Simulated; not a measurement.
# C3H11GaO: a spread of methods and bases

How do the results and run time of C3H11GaO respond when the settings are drawn wide?

Method: the settings change from run to run; program: unnamed code, Gaussian basis.

### 1 The geometry

The geometry comes from an earlier relaxation with PBE0-D4 in a triple-zeta def2 set; it is a stationary point, not always the lowest conformer.

SMILES `[CH3][Ga-]([CH3])([CH3])[OH2+]`, 16 atoms, charge 0, spin multiplicity 1.

Atoms are counted from 1 here; the program's logs count them from 0.

Bond lengths: C1–Ga2 1.992 Å, C1–H6 1.094 Å, C1–H7 1.094 Å, C1–H8 1.094 Å, Ga2–C3 1.992 Å, Ga2–C4 1.980 Å, Ga2–O5 2.249 Å, C3–H9 1.094 Å, C3–H10 1.094 Å, C3–H11 1.094 Å, C4–H12 1.093 Å, C4–H13 1.094 Å, C4–H14 1.093 Å, O5–H15 0.963 Å, O5–H16 0.963 Å. Angles: Ga2–C1–H6 112.6°, Ga2–C1–H7 110.1°, Ga2–C1–H8 112.1°, H6–C1–H7 106.7°, H6–C1–H8 108.5°, H7–C1–H8 106.6°, C1–Ga2–C3 118.2°, C1–Ga2–C4 119.2°, C1–Ga2–O5 94.2°, C3–Ga2–C4 119.3°, C3–Ga2–O5 94.2°, C4–Ga2–O5 99.6°, Ga2–C3–H9 112.1°, Ga2–C3–H10 112.6°, Ga2–C3–H11 110.1°, H9–C3–H10 108.5°, H9–C3–H11 106.6°, H10–C3–H11 106.7° and more.

### 2 BCCD(T)/6-31G*

This run has relativity set to none, 2 DIIS vectors, high accuracy.

in.yaml

```yaml
crystal:
  periodic: [false, false, false]
  atoms:
    - {symbol: C, position_ang: [-0.648964, 0.727060, -1.730449]}
    - {symbol: Ga, position_ang: [0.152072, -0.182718, -0.149843]}
    - {symbol: C, position_ang: [1.729467, 0.662334, 0.724883]}
    - {symbol: C, position_ang: [-0.195753, -2.110563, 0.135382]}
    - {symbol: O, position_ang: [-1.326482, 0.685927, 1.305787]}
    - {symbol: H, position_ang: [-0.606152, 1.817733, -1.653471]}
    - {symbol: H, position_ang: [-0.102700, 0.453659, -2.638384]}
    - {symbol: H, position_ang: [-1.690068, 0.430994, -1.891877]}
    - {symbol: H, position_ang: [1.849018, 0.335001, 1.762256]}
    - {symbol: H, position_ang: [1.683039, 1.755460, 0.708847]}
    - {symbol: H, position_ang: [2.647017, 0.378330, 0.200539]}
    - {symbol: H, position_ang: [0.010596, -2.409017, 1.165979]}
    - {symbol: H, position_ang: [0.445506, -2.713825, -0.514525]}
    - {symbol: H, position_ang: [-1.231498, -2.370781, -0.095649]}
    - {symbol: H, position_ang: [-0.830807, 1.248974, 1.909283]}
    - {symbol: H, position_ang: [-1.907091, 1.268736, 0.805642]}
basis:
  gaussian: {orbitals: "6-31G*"}
hamiltonian: {xc: {name: HF}, pseudopotentials: {relativity: none}}
correlation: {method: bccd_t, diis_vectors: 2}
accuracy: high
```

Started as:

```bash
dft run in.yaml --threads 4 --pin off --events-out ev --progress --plain --max-ram 11315MiB
```

Output, cut to the lines that bear on the results:

```text
Functional definition: HF
  name "HF"
  cite "Fock, Z. Phys. 61, 126 (1930) doi:10.1007/BF01340294"
  parent pbe
[...]
2722 factors; integrals over basis functions are off by at most 7.7e-9 eV
[...]
mean field -57629.15004478 eV, -2117.8322017048 hartree, gradient 3.7e-8 eV, S^2 0.000000; 0 other end points of the search recorded, 0 dependent functions left out
13 core orbitals not correlated: weight in the atoms' cores, before any rotation towards them, 1.000 or more for the frozen orbitals, at most 0.000 for the correlated occupied ones
reference -57629.15004478 eV, -2117.8322017048 hartree; 21, 21 occupied and 83, 83 virtual orbitals, 2722 factors
second order -22.84481355 eV of doubles, -0.00000000 eV of singles
cycle   1  -23.07320670 eV  change   -2.3e-1 eV  update   1.1e-1
[...]
cycle  22  -23.88786795 eV  change   -3.4e-9 eV  update   1.0e-9
perturbative correction -0.62215737 eV, -0.0228638618 hartree
Total energy: -57653.66007010 eV, -2118.7329285220 hartree
```

Wall time 64 s (4 threads of Arm Neoverse V1, shared host); peak memory 1.6 GiB.

### 3 B2PLYP/aug-cc-pVDZ

This run has atoms shaken by 0.08 Å, the search for lower states set to off.

in.yaml

```yaml
crystal:
  periodic: [false, false, false]
  atoms:
    - {symbol: C, position_ang: [-0.537088, 0.750188, -1.645507]}
    - {symbol: Ga, position_ang: [0.133657, -0.238948, -0.133828]}
    - {symbol: C, position_ang: [1.798124, 0.634915, 0.666309]}
    - {symbol: C, position_ang: [0.017548, -2.168944, 0.147779]}
    - {symbol: O, position_ang: [-1.380753, 0.664616, 1.298553]}
    - {symbol: H, position_ang: [-0.541252, 1.802532, -1.730169]}
    - {symbol: H, position_ang: [-0.152141, 0.355847, -2.684923]}
    - {symbol: H, position_ang: [-1.729155, 0.451403, -1.932321]}
    - {symbol: H, position_ang: [1.942811, 0.405674, 1.843945]}
    - {symbol: H, position_ang: [1.626576, 1.734952, 0.650966]}
    - {symbol: H, position_ang: [2.737502, 0.336731, 0.186707]}
    - {symbol: H, position_ang: [-0.068928, -2.426691, 1.137865]}
    - {symbol: H, position_ang: [0.456084, -2.744726, -0.562889]}
    - {symbol: H, position_ang: [-1.157118, -2.391358, -0.128089]}
    - {symbol: H, position_ang: [-0.771868, 1.174489, 1.870672]}
    - {symbol: H, position_ang: [-1.920452, 1.295479, 0.781498]}
basis:
  gaussian: {orbitals: aug-cc-pVDZ}
hamiltonian: {xc: {name: B2PLYP}}
scf: {lower_state_search: off}
output: {forces: true}
```

Same command.

Output, cut to the lines that bear on the results:

```text
Functional definition: B2PLYP
  name "B2PLYP"
  cite "Grimme, J. Chem. Phys. 124, 034108 (2006) doi:10.1063/1.2148954"
  cite "Becke, Phys. Rev. A 38, 3098 (1988) doi:10.1103/PhysRevA.38.3098"
  cite "Lee, Yang & Parr, Phys. Rev. B 37, 785 (1988) doi:10.1103/PhysRevB.37.785"
[...]
2262 factors; integrals over basis functions are off by at most 1.2e-3 eV
[...]
mean field -57690.50752448 eV, -2120.0870474943 hartree, gradient 3.5e-6 eV, S^2 0.000000; 0 other end points of the search recorded, 0 dependent functions left out
13 core orbitals not correlated: weight in the atoms' cores, before any rotation towards them, 1.000 or more for the frozen orbitals, at most 0.000 for the correlated occupied ones
reference -57690.50779122 eV, -2120.0870572967 hartree; 21, 21 occupied and 193, 193 virtual orbitals, 2262 factors
second order -26.83485230 eV of doubles, -0.00000000 eV of singles
[...]
Atom 7 at    -1.729155     0.451403    -1.932321 Å, force     2.619159     0.725555     1.131422 eV/Å
Atom 8 at     1.942811     0.405674     1.843945 Å, force    -0.277351     0.236505    -2.403009 eV/Å
Atom 9 at     1.626576     1.734952     0.650966 Å, force     0.543544    -0.261638    -0.276611 eV/Å
Atom 10 at     2.737502     0.336731     0.186707 Å, force     0.015968     0.203815    -0.135664 eV/Å
Atom 11 at    -0.068928    -2.426691     1.137865 Å, force     0.926109    -1.162528     2.712537 eV/Å
Atom 12 at     0.456084    -2.744726    -0.562889 Å, force     2.185536    -2.225607    -1.757656 eV/Å
Atom 13 at    -1.157118    -2.391358    -0.128089 Å, force     2.169272     0.539643     0.289453 eV/Å
Atom 14 at    -0.771868     1.174489     1.870672 Å, force    -0.557616    -0.051282    -0.333897 eV/Å
Atom 15 at    -1.920452     1.295479     0.781498 Å, force     0.443893    -0.221664     0.393532 eV/Å
Dipole moment:    -0.399698     0.433096     0.224922 e Å
Checks for a lower state left out: starts, cluster_reference, orbital_swaps, neighbouring_geometries, increment
```

Wall time 25 s (4 threads of Arm Neoverse V1, shared host); peak memory 1 GiB.

Largest force 6.504 eV/Å, dipole 3.03 D.

### 4 wPBEh/aug-cc-pVTZ

This run has atoms shaken by 0.08 Å.

in.yaml

```yaml
crystal:
  periodic: [false, false, false]
  atoms:
    - {symbol: C, position_ang: [-0.670004, 0.689337, -1.653414]}
    - {symbol: Ga, position_ang: [0.157306, -0.134022, 0.046811]}
    - {symbol: C, position_ang: [1.533209, 0.647578, 0.703038]}
    - {symbol: C, position_ang: [-0.136809, -2.066764, 0.151869]}
    - {symbol: O, position_ang: [-1.310181, 0.676927, 1.372271]}
    - {symbol: H, position_ang: [-0.524929, 1.706278, -1.558338]}
    - {symbol: H, position_ang: [-0.061447, 0.448892, -2.682971]}
    - {symbol: H, position_ang: [-1.605850, 0.621268, -1.892929]}
    - {symbol: H, position_ang: [1.848811, 0.383111, 1.665571]}
    - {symbol: H, position_ang: [1.788731, 1.812290, 0.769593]}
    - {symbol: H, position_ang: [2.542962, 0.328006, 0.281832]}
    - {symbol: H, position_ang: [-0.009857, -2.303865, 1.176923]}
    - {symbol: H, position_ang: [0.486595, -2.710971, -0.573949]}
    - {symbol: H, position_ang: [-1.201355, -2.455004, 0.038704]}
    - {symbol: H, position_ang: [-0.891591, 1.226834, 1.867664]}
    - {symbol: H, position_ang: [-1.815874, 1.135997, 0.822670]}
basis:
  gaussian: {orbitals: aug-cc-pVTZ}
hamiltonian: {xc: {name: wPBEh}}
```

Same command.

Output, cut to the lines that bear on the results:

```text
Functional definition: wPBEh
  name "wPBEh"
  cite "Heyd, Scuseria & Ernzerhof, J. Chem. Phys. 118, 8207 (2003) doi:10.1063/1.1564060"
  cite "Krukau, Vydrov, Izmaylov & Scuseria, J. Chem. Phys. 125, 224106 (2006) doi:10.1063/1.2404663"
  cite "Heyd & Scuseria, J. Chem. Phys. 120, 7274 (2004) doi:10.1063/1.1668634"
  cite "Ernzerhof & Perdew, J. Chem. Phys. 109, 3313 (1998) doi:10.1063/1.476928"
  cite "Perdew, Burke & Ernzerhof, Phys. Rev. Lett. 77, 3865 (1996) doi:10.1103/PhysRevLett.77.3865"
  parent pbe
[...]
1993 factors; their error is unknown
206 factors; integrals over basis functions are off by at most 1.1e-6 eV
[...]
mean field -57703.70779386 eV, -2120.5721484463 hartree, gradient 6.8e-5 eV, S^2 0.000000; 0 other end points of the search recorded, 0 dependent functions left out
reference -57703.70787360 eV, -2120.5721513768 hartree; 34, 34 occupied and 462, 462 virtual orbitals, 1993 factors
Total energy: -57703.70787360 eV, -2120.5721513768 hartree
```

It took 15 s on 4 threads of Arm Neoverse V1, shared host; peak memory 2 GiB.

### 5 BLYP/x2c-TZVPPall

Options: charge +1, multiplicity 2, the search for lower states set to light.

in.yaml

```yaml
crystal:
  periodic: [false, false, false]
  atoms:
    - {symbol: C, position_ang: [-0.648964, 0.727060, -1.730449]}
    - {symbol: Ga, position_ang: [0.152072, -0.182718, -0.149843]}
    - {symbol: C, position_ang: [1.729467, 0.662334, 0.724883]}
    - {symbol: C, position_ang: [-0.195753, -2.110563, 0.135382]}
    - {symbol: O, position_ang: [-1.326482, 0.685927, 1.305787]}
    - {symbol: H, position_ang: [-0.606152, 1.817733, -1.653471]}
    - {symbol: H, position_ang: [-0.102700, 0.453659, -2.638384]}
    - {symbol: H, position_ang: [-1.690068, 0.430994, -1.891877]}
    - {symbol: H, position_ang: [1.849018, 0.335001, 1.762256]}
    - {symbol: H, position_ang: [1.683039, 1.755460, 0.708847]}
    - {symbol: H, position_ang: [2.647017, 0.378330, 0.200539]}
    - {symbol: H, position_ang: [0.010596, -2.409017, 1.165979]}
    - {symbol: H, position_ang: [0.445506, -2.713825, -0.514525]}
    - {symbol: H, position_ang: [-1.231498, -2.370781, -0.095649]}
    - {symbol: H, position_ang: [-0.830807, 1.248974, 1.909283]}
    - {symbol: H, position_ang: [-1.907091, 1.268736, 0.805642]}
basis:
  gaussian: {orbitals: x2c-TZVPPall}
total_charge: 1
magnetization: {spin_polarized: true, initial_magnetization: 1}
hamiltonian: {xc: {name: BLYP}}
scf: {lower_state_search: light}
output: {forces: true}
```

Launched as before.

Output, cut to the lines that bear on the results:

```text
Functional definition: BLYP
  name "BLYP"
  cite "Becke, Phys. Rev. A 38, 3098 (1988) doi:10.1103/PhysRevA.38.3098"
  cite "Lee, Yang & Parr, Phys. Rev. B 37, 785 (1988) doi:10.1103/PhysRevB.37.785"
[...]
1702 factors; their error is unknown
[...]
mean field -58230.41711346 eV, -2139.9283589253 hartree, gradient 1.1e-5 eV, S^2 0.752726; 4 other end points of the search recorded, 0 dependent functions left out
[...]
reference -58230.41751889 eV, -2139.9283738247 hartree; 34, 33 occupied and 292, 293 virtual orbitals, 1702 factors
Total energy: -58230.41751889 eV, -2139.9283738247 hartree
Relativity: scalar
Atom 0 at    -0.648964     0.727060    -1.730449 Å, force    -0.834958    -0.455996    -1.043173 eV/Å
Atom 1 at     0.152072    -0.182718    -0.149843 Å, force     0.127712     2.227774    -0.056671 eV/Å
[...]
Atom 6 at    -0.102700     0.453659    -2.638384 Å, force     0.181294    -0.251605     0.021000 eV/Å
Atom 7 at    -1.690068     0.430994    -1.891877 Å, force    -0.061961    -0.001985    -0.031365 eV/Å
Atom 8 at     1.849018     0.335001     1.762256 Å, force     0.029473    -0.004027     0.063154 eV/Å
Atom 9 at     1.683039     1.755460     0.708847 Å, force    -0.565521     0.157986    -0.208372 eV/Å
Atom 10 at     2.647017     0.378330     0.200539 Å, force    -0.021073    -0.244954    -0.187519 eV/Å
Atom 11 at     0.010596    -2.409017     1.165979 Å, force     0.205277     0.626430     0.277509 eV/Å
Atom 12 at     0.445506    -2.713825    -0.514525 Å, force     0.315776     0.448271    -0.296688 eV/Å
Atom 13 at    -1.231498    -2.370781    -0.095649 Å, force    -0.255101     0.640437    -0.190018 eV/Å
Atom 14 at    -0.830807     1.248974     1.909283 Å, force     0.149430     0.385492     0.564810 eV/Å
Atom 15 at    -1.907091     1.268736     0.805642 Å, force    -0.553064     0.399111    -0.156632 eV/Å
Dipole moment:    -0.196282     0.102651     0.188835 e Å
```

It took 28 s on 4 threads of Arm Neoverse V1, shared host; peak memory 1.3 GiB.

Largest force 2.861 eV/Å, ⟨S²⟩ 0.753.

[end of part 1 of 2]
